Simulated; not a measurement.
# BAs: a test of stability by relaxation

Aim: for BAs, break the symmetry and see whether a relaxation comes back.

Computed with an electronic-structure code (DFT PBE, scalar-relativistic, plane waves, PAW, unless a step's input says otherwise).

3 further runs of the same task are left out: 3 set aside as unsound or not needed.

**The experiment to reproduce.**

“Thermal expansion coefficients of high thermal conducting BAs and BP materials”, 2019, arxiv:1906.04101 reports, for a bulk crystal of BAs at 300 K: lattice constant a 4.7766 ± 0.0014 Å.

The runs below are set against these values where they give the same quantity.

## (1) The system as given

The structure is cubic, space group F-43m (No. 216). Conventional cell: a = 4.809 Å, b = 4.809 Å, c = 4.809 Å, α = 90.00°, β = 90.00°, γ = 90.00°. Around B (site symmetry -43m) lie 4 As at 2.08 Å. As (site symmetry -43m) is surrounded by 4 B at 2.08 Å.

Coordinates:

```cif
data_structure
_symmetry_space_group_name_H-M 'F-43m'
_symmetry_Int_Tables_number 216
_cell_length_a 4.8088
_cell_length_b 4.8088
_cell_length_c 4.8088
_cell_angle_alpha 90.000
_cell_angle_beta 90.000
_cell_angle_gamma 90.000
_cell_volume 111.20
loop_
_atom_site_label
_atom_site_type_symbol
_atom_site_symmetry_multiplicity
_atom_site_Wyckoff_symbol
_atom_site_fract_x
_atom_site_fract_y
_atom_site_fract_z
_atom_site_occupancy
B1 B 4 a 0.00000 0.00000 0.00000 1
As1 As 4 c 0.25000 0.25000 0.25000 1
```

It is built from the cell relaxed beforehand with the same method (13.90 Å³/atom).

## (2) The undisturbed cell

File input.yaml:

```yaml
crystal:
  lattice:
    - [0.0, 4.8088223233, -4.8088223233]
    - [4.8088223233, 4.8088223233, 0.0]
    - [4.8088223233, 0.0, -4.8088223233]
  atoms:
    - { symbol: B, position: [0.0, 0.0, 0.5] }
    - { symbol: B, position: [0.0, 0.5, 0.5] }
    - { symbol: B, position: [0.5, 0.0, 0.5] }
    - { symbol: B, position: [0.5, 0.5, 0.5] }
    - { symbol: B, position: [0.0, 0.0, 1.0] }
    - { symbol: B, position: [0.0, 0.5, 1.0] }
    - { symbol: B, position: [0.5, 0.0, 1.0] }
    - { symbol: B, position: [0.5, 0.5, 1.0] }
    - { symbol: As, position: [0.125, 0.125, 0.125] }
    - { symbol: As, position: [0.125, 0.625, 0.125] }
    - { symbol: As, position: [0.625, 0.125, 0.125] }
    - { symbol: As, position: [0.625, 0.625, 0.125] }
    - { symbol: As, position: [0.125, 0.125, 0.625] }
    - { symbol: As, position: [0.125, 0.625, 0.625] }
    - { symbol: As, position: [0.625, 0.125, 0.625] }
    - { symbol: As, position: [0.625, 0.625, 0.625] }
basis:
  ecutwfc: 420
kpoints:
  mp_grid: { grid: [6, 6, 6] }
hamiltonian:
  xc: pbe
scf:
  occupations: { method: gaussian, width: 0.05 }
output:
  forces: true
  stress: true
  eigenvalues: true
```

Started as:

```
> dft run input.yaml --threads 2 --pin off --max-ram 5120MiB --backend cpu --events-out ev --progress --plain --runs-dir out
```

Log:

```text
Warning: RAYON_NUM_THREADS=2 ignored (pool sized by the plan → 2); use --threads N
Engine: dft, x86_64-unknown-linux-gnu
Pseudopotentials: kind: paw
Pseudopotential: B, paw, valence charge 3, recommended cutoff 420 eV (normal), B.paw
Pseudopotential: As, paw, valence charge 15, recommended cutoff 420 eV (normal), As.paw
Functional definition: PBE
  parameter kappa = 0.804
  parameter beta = 0.06672455060314922
  exchange = pbe_x(kappa = kappa, mu = beta*pi^2/3)
  correlation = pbe_c(beta = beta)
Crystal: 16 atoms, lattice volume = 222.406 Å³
Basis set: ecut = 420 eV, 4285 PW (Γ), exchange–correlation on 96×96×96 points (8 copies of the dense FFT grid, shifted against one another)
Bands: 88, of which v1, the nominal top of the filled ones, is band 72 counted from 1 (71 counted from 0)
Symmetry: 192 space group operations
Space group: F-43m (ITA 216), of the structure as read, at distance tolerance 6.1e-5 Å
k-points: 16 of 216 (time reversal used)
Non-local potential: B, projectors of the file, l = 0: 2, l = 1: 2, l = 2: 1
Non-local potential: As, projectors of the file, l = 0: 2, l = 1: 2, l = 2: 3, l = 3: 1
PAW form: soft (Blöchl's): semilocal exchange-correlation on the pseudo side does not see the compensation charge
PAW one-centre angular grid: B, 110 points (default); XC on 64 Gauss nodes
PAW one-centre angular grid: As, 590 points (default); XC on 64 Gauss nodes
Initial density: superposition of atomic densities (neutral atoms: chi_scale 0, normalization atom), corrected by the library's trained network
Initial wavefunctions: pseudopotential atomic-orbital guess
Functional: x = pbe(κ = 0.804, μ = 0.2195149727645171), c = pbe(β = 0.06672455060314922)
SCF iter   1: F=—  HF=-40096.842939 eV  |F-HF|=—  |Δ(HF+E_count)|=         —  Δρ=6.89e-4  dr2=3.86e-4  ethr=1.77e-3  ⟨swp⟩=5.8  Hψ=5101  notcnv=0  defer=10
preconditioner: auto → Resta (q_TF=auto, 2.538 Å⁻¹)  ε∞=4.7  [insulator: Δε(μ)=1.213 eV  Ē_g=10.414 eV  σ=0.050 eV  W_gap=1.00  n_scr=58 (ndim 8)  ℏωp=19.9 eV  f_vac=0.001  D(μ)=0.00/eV (n_scr^D=0)  ε∞_Penn≈4.7]
SCF iter   2: F=—  HF=-40096.842043 eV  |F-HF|=—  |Δ(HF+E_count)|=   8.97e-4  Δρ=3.93e-4  dr2=1.17e-4  ethr=2.68e-7  ⟨swp⟩=2.0  Hψ=2792  notcnv=0  defer=37
SCF iter   3: F=—  HF=-40096.842435 eV  |F-HF|=—  |Δ(HF+E_count)|=   3.92e-4  Δρ=1.86e-4  dr2=4.07e-5  ethr=8.13e-8  ⟨swp⟩=2.0  Hψ=2339  notcnv=0  defer=4
automatic band count: iteration 3 solves 83 bands in place of 88: the levels show a gap, and the empty bands left out lie too high to hold charge; the band table lists the bands solved (type scf.n_extra_bands for more)
SCF iter   4: F=—  HF=-40096.842513 eV  |F-HF|=—  |Δ(HF+E_count)|=   7.81e-5  Δρ=3.98e-5  dr2=4.32e-6  ethr=2.82e-8  ⟨swp⟩=2.0  Hψ=1781  notcnv=0  defer=4
SCF iter   5: F=—  HF=-40096.842517 eV  |F-HF|=—  |Δ(HF+E_count)|=   4.45e-6  Δρ=1.24e-5  dr2=3.26e-7  ethr=3.00e-9  ⟨swp⟩=2.0  Hψ=2420  notcnv=0  defer=4
SCF iter   6: F=-40096.842518 eV  HF=-40096.842518 eV  |F-HF|=3.99e-9  |Δ(HF+E_count)|=   4.04e-7  Δρ=1.95e-6  dr2=4.50e-9  ethr=6.94e-11  ⟨swp⟩=7.4  Hψ=4845  notcnv=0
SCF 1 converged in 6 iterations: F = -40096.842518 eV  dr2 = 4.50e-9
SCF converged after 6 iterations
Free energy (F): -40096.842518 eV
Harris-Foulkes:  -40096.842518 eV  (|F-HF|=3.99e-9)
Internal energy: -40096.842518 eV  (E = F + TS)
E sigma→0 (E₀):  -40096.842518 eV
Fermi energy:    11.415791 eV
--- Per-component energies (eV) ---
  E_band       = -1720.387626
  E_kinetic    = 1209.660530
  E_local      = -13690.844490  (includes V_loc(G=0)·N_el)
  E_nonlocal   = -5262.605373
  E_hartree    = 7572.921917
  E_xc         = -888.901797
  E_vxc        = -937.937802  (∫ρ·V_xc dr)
  E_paw        = -15322.235732  (= ΣΔE_a)
  E_vpaw       = 1815.488020  (= ΣTr[D̂ρ^β])
  E_aug_tail   = 0.000045  (compensation charges beyond the density's cutoff)
  E_ewald      = -13714.837617
  E_smearing   = -0.000000  (= −TS)
  E_closure    = 0.000000  (closes the sum)
  Σ components = -40096.842518   (vs F -40096.842518, Δ=0.00e0)
--- Forces (eV/Å), atoms counted from 1 ---
  atom   1  B      0.00000000     0.00000000     0.00000000
  atom   2  B      0.00000000     0.00000000    -0.00000000
  atom   3  B      0.00000000    -0.00000000     0.00000000
  atom   4  B      0.00000000     0.00000000     0.00000000
  atom   5  B      0.00000000     0.00000000     0.00000000
  atom   6  B      0.00000000     0.00000000    -0.00000000
  atom   7  B      0.00000000     0.00000000     0.00000000
  atom   8  B      0.00000000     0.00000000    -0.00000000
  atom   9  As    -0.00000000    -0.00000000    -0.00000000
  atom  10  As    -0.00000000     0.00000000     0.00000000
  atom  11  As    -0.00000000    -0.00000000     0.00000000
  atom  12  As    -0.00000000    -0.00000000    -0.00000000
  atom  13  As    -0.00000000     0.00000000    -0.00000000
  atom  14  As    -0.00000000    -0.00000000    -0.00000000
  atom  15  As    -0.00000000    -0.00000000     0.00000000
  atom  16  As    -0.00000000    -0.00000000    -0.00000000
  max |Σ_I F_I| component: 9.04e-16 eV/Å
--- Stress (GPa, compression-positive) ---
        0.039615      -0.000000       0.000000
       -0.000000       0.039615      -0.000000
        0.000000       0.000000       0.039615
  P = ⅓ Tr σ = 0.0396 GPa (0.396 kbar)
--- Band table (eV; the first three rows and the last of 16) ---
  k-point 0: bands = ["-24.9794", "-24.9794", "-24.9794", "-24.9745", "-24.9745", "-24.9745", "-24.9716", "-24.9716", "-24.9716", "-24.9716", "-24.9691", "-24.9691", "-24.9691", "-24.9691", "-24.9691", "-24.9691", "-24.9691", "-24.9691", "-24.9599", "-24.9599", "-24.9599", "-24.9599", "-24.9599", "-24.9599", "-24.9593", "-24.9593", "-24.9593", "-24.9539", "-24.9539", "-24.9515", "-24.9515", "-24.9515", "-24.9515", "-24.9515", "-24.9515", "-24.9515", "-24.9515", "-24.9483", "-24.9483", "-24.9483", "-4.4129", "-1.6148", "-1.6148", "-1.6148", "-1.6148", "-0.3341", "-0.3341", "-0.3341", "2.1760", "2.1760", "2.1760", "2.1760", "2.4013", "2.4013", "2.4013", "6.8181", "6.8181", "6.8181", "6.8181", "6.8181", "6.8181", "9.0248", "9.0248", "9.0248", "9.0248", "9.0248", "9.0248", "9.0248", "9.0248", "10.8103", "10.8103", "10.8103", "12.2738", "12.2738", "12.2738", "12.2773", "12.2773", "12.2773", "13.3844", "13.3844", "13.3844", "13.3844", "14.0666"]
  k-point 1: bands = ["-24.9787", "-24.9787", "-24.9787", "-24.9743", "-24.9740", "-24.9740", "-24.9718", "-24.9715", "-24.9715", "-24.9715", "-24.9693", "-24.9693", "-24.9690", "-24.9690", "-24.9690", "-24.9684", "-24.9684", "-24.9684", "-24.9606", "-24.9606", "-24.9606", "-24.9604", "-24.9604", "-24.9604", "-24.9589", "-24.9589", "-24.9589", "-24.9538", "-24.9538", "-24.9521", "-24.9521", "-24.9521", "-24.9518", "-24.9518", "-24.9514", "-24.9514", "-24.9514", "-24.9487", "-24.9487", "-24.9487", "-4.3008", "-1.9938", "-1.5754", "-1.5754", "-1.5754", "-0.5165", "-0.5165", "-0.5165", "2.3275", "2.3275", "2.3275", "2.6872", "2.6872", "2.6872", "2.7767", "6.4512", "6.4512", "6.4512", "6.9226", "6.9226", "6.9226", "8.4075", "8.4075", "8.4075", "8.7985", "8.7985", "8.7985", "9.1006", "9.1006", "9.7795", "10.5971", "10.5971", "12.3249", "12.3249", "12.3249", "13.0313", "13.0313", "13.0313", "13.4290", "13.8608", "13.8608", "13.8608", "14.1787"]
  k-point 2: bands = ["-24.9768", "-24.9768", "-24.9768", "-24.9738", "-24.9728", "-24.9728", "-24.9724", "-24.9724", "-24.9724", "-24.9723", "-24.9700", "-24.9700", "-24.9676", "-24.9676", "-24.9676", "-24.9665", "-24.9665", "-24.9665", "-24.9625", "-24.9625", "-24.9625", "-24.9618", "-24.9618", "-24.9618", "-24.9576", "-24.9576", "-24.9576", "-24.9537", "-24.9537", "-24.9537", "-24.9537", "-24.9537", "-24.9525", "-24.9525", "-24.9510", "-24.9510", "-24.9510", "-24.9495", "-24.9495", "-24.9495", "-3.9684", "-2.7295", "-1.4471", "-1.4471", "-1.4471", "-0.8793", "-0.8793", "-0.8793", "2.7348", "2.7348", "2.7348", "3.1956", "3.1956", "3.1956", "4.1700", "5.9163", "5.9163", "5.9163", "7.2129", "7.2129", "7.2129", "7.2277", "7.2277", "7.2277", "7.8860", "8.2757", "8.2757", "8.2757", "9.3253", "9.3253", "10.1443", "10.1443", "12.6655", "12.6655", "12.6655", "13.5609", "13.8278", "13.8278", "13.8278", "14.0188", "14.6696", "14.6696", "14.6696"]
  k-point 15: bands = ["-24.9759", "-24.9759", "-24.9732", "-24.9732", "-24.9714", "-24.9714", "-24.9712", "-24.9712", "-24.9688", "-24.9688", "-24.9684", "-24.9684", "-24.9681", "-24.9681", "-24.9678", "-24.9678", "-24.9675", "-24.9675", "-24.9673", "-24.9673", "-24.9639", "-24.9639", "-24.9611", "-24.9611", "-24.9560", "-24.9560", "-24.9557", "-24.9557", "-24.9548", "-24.9548", "-24.9543", "-24.9543", "-24.9520", "-24.9520", "-24.9516", "-24.9516", "-24.9513", "-24.9513", "-24.9512", "-24.9512", "-2.9578", "-2.9578", "-2.5644", "-2.5644", "-1.1943", "-1.1943", "-0.4940", "-0.4940", "3.0266", "3.0266", "3.5109", "3.5109", "5.1331", "5.1331", "5.1605", "5.1605", "5.2672", "5.2672", "6.1396", "6.1396", "6.6354", "6.6354", "6.6899", "6.6899", "7.6489", "7.6489", "7.9254", "7.9254", "8.5667", "8.5667", "9.0097", "9.0097", "13.2563", "13.2563", "14.3835", "14.3835", "14.7477", "14.7477", "15.2588", "15.2588", "15.6423", "15.6423", "15.6909"]
```

Wall time 5.1 s (2 threads of Intel Xeon 6975P-C (Granite Rapids), shared host); peak memory 0.7 GiB.

The cell is repeated 8 times, 16 atoms in all. The reference gives a free energy of -40096.8425 eV, pressure 0.04 GPa, largest force 0.000 eV/Å and gap on the mesh 1.21 eV.

## (3) Breaking the symmetry

All atoms moved at random, sigma 0.25 Å a component. Displacements in the unstrained cell, with the mean shift removed:

```csv
atom,ux (Å),uy (Å),uz (Å)
B1,0.243,-0.282,0.575
B2,-0.254,0.135,-0.135
B3,0.159,0.275,0.060
B4,-0.192,-0.214,-0.155
B5,-0.137,0.344,-0.002
B6,-0.042,-0.165,-0.244
B7,0.062,0.203,0.011
B8,0.180,-0.242,-0.070
As9,-0.393,-0.070,0.074
As10,-0.020,-0.219,-0.024
As11,0.150,0.052,-0.083
As12,-0.074,0.021,0.281
As13,0.316,-0.114,-0.073
As14,0.122,0.231,0.184
As15,0.219,0.292,-0.091
As16,-0.341,-0.247,-0.308
```

## (4) Single point of the disturbed structure

File input.yaml:

```yaml
crystal:
  lattice:
    - [0.0, 4.8088223233, -4.8088223233]
    - [4.8088223233, 4.8088223233, 0.0]
    - [4.8088223233, 0.0, -4.8088223233]
  atoms:
    - { symbol: B, position: [-0.114457303, 0.0557191788, 0.4948780807] }
    - { symbol: B, position: [0.0544611667, 0.4736548185, 0.4735648727] }
    - { symbol: B, position: [0.5058404119, 0.0514025324, 0.4817324744] }
    - { symbol: B, position: [0.5137963711, 0.4416757203, 0.5184731844] }
    - { symbol: B, position: [0.0501487648, 0.0213544311, 0.950237556] }
    - { symbol: B, position: [0.0125895551, 0.4531675424, 1.0381653557] }
    - { symbol: B, position: [0.5135086738, 0.0286606681, 0.9841698714] }
    - { symbol: B, position: [0.4633263748, 0.4862647863, 1.0512321711] }
    - { symbol: As, position: [0.1508951493, 0.0845333143, 0.0837260882] }
    - { symbol: As, position: [0.1068493239, 0.5976487662, 0.1481897922] }
    - { symbol: As, position: [0.6234341428, 0.137375693, 0.1439218668] }
    - { symbol: As, position: [0.6057443572, 0.64869568, 0.0858558737] }
    - { symbol: As, position: [0.088002569, 0.1383624008, 0.6772778782] }
    - { symbol: As, position: [0.1171889816, 0.6808485832, 0.594461665] }
    - { symbol: As, position: [0.6419815654, 0.1687136602, 0.6268569777] }
    - { symbol: As, position: [0.6666898955, 0.5319222246, 0.6472562916] }
basis:
  ecutwfc: 420
kpoints:
  mp_grid: { grid: [6, 6, 6] }
hamiltonian:
  xc: pbe
scf:
  occupations: { method: gaussian, width: 0.05 }
output:
  forces: true
  stress: true
  eigenvalues: true
```

Started as:

```
> dft run input.yaml --threads 2 --pin off --max-ram 5120MiB --backend cpu --events-out ev --progress --plain --runs-dir out
```

Log (excerpt; [...] marks lines left out):

```text
Warning: RAYON_NUM_THREADS=2 ignored (pool sized by the plan → 2); use --threads N
[...]
[... 4 set-up lines as earlier in the session ...]
[...]
Crystal: 16 atoms, lattice volume = 222.406 Å³
[...]
  atom   5  B      3.51670405   -13.37347669    -5.67205661
  atom   6  B     -1.10942117    -0.38541353     3.68656673
  atom   7  B      0.24279085    -2.30725008    -1.25276456
  atom   8  B     -1.86665964     1.56072394     1.45351494
[...]
--- Stress (GPa, compression-positive) ---
       36.572843      -6.713593       1.478153
       -6.713593      18.571190       6.354303
        1.478151       6.354303      31.657695
  P = ⅓ Tr σ = 28.9339 GPa (289.339 kbar)
--- Band table (eV; the first three rows and the last of 112) ---
[...]
```

Run time: 61 s. Hardware: 2 threads of Intel Xeon 6975P-C (Granite Rapids), shared host; peak memory 1.6 GiB.

## (5) Changing settings: ecutwfc 700 eV

Edit input.yaml of step 4 so:

```diff
@@ -23,3 +23,3 @@
 basis:
-  ecutwfc: 420
+  ecutwfc: "700 eV"
 kpoints:
@@ -32,3 +32,3 @@
   forces: true
+  eigenvalues: true
   stress: true
-  eigenvalues: true
```

Started as:

```
> dft run input.yaml --threads 2 --pin off --max-ram 5120MiB --backend cpu --events-out ev --progress --plain --runs-dir out
```

Log (excerpt; [...] marks lines left out):

```text
Warning: RAYON_NUM_THREADS=2 ignored (pool sized by the plan → 2); use --threads N
[...]
[... 4 set-up lines as earlier in the session ...]
[...]
Crystal: 16 atoms, lattice volume = 222.406 Å³
[...]
  atom   5  B      3.51641619   -13.37234609    -5.67134279
  atom   6  B     -1.10901492    -0.38521906     3.68625646
  atom   7  B      0.24267498    -2.30735644    -1.25269205
  atom   8  B     -1.86664668     1.56072000     1.45321339
[...]
--- Stress (GPa, compression-positive) ---
       36.555716      -6.710234       1.475438
       -6.710235      18.560302       6.354227
        1.475436       6.354227      31.645134
  P = ⅓ Tr σ = 28.9204 GPa (289.204 kbar)
--- Band table (eV; the first three rows and the last of 112) ---
[...]
```

Wall time 2.1 min (2 threads of Intel Xeon 6975P-C (Granite Rapids), shared host); peak memory 3 GiB.

```csv
run,ending,energy change,pressure (GPa),gap (eV),force (eV/Å),cycles,time
step 4,converged,0,28.9,0.00,31.03,10,61 s
variant,converged,-1.3 meV/atom,28.9,0.00,31.02,10,2.1 min
```

Changing the cutoff moves the energy by -1.3 meV/atom. More plane waves (700 against 420 eV) lower the energy, so the reference carries about that much basis error. Cost: 2.1 min against 61 s.

[end of part 1 of 4]
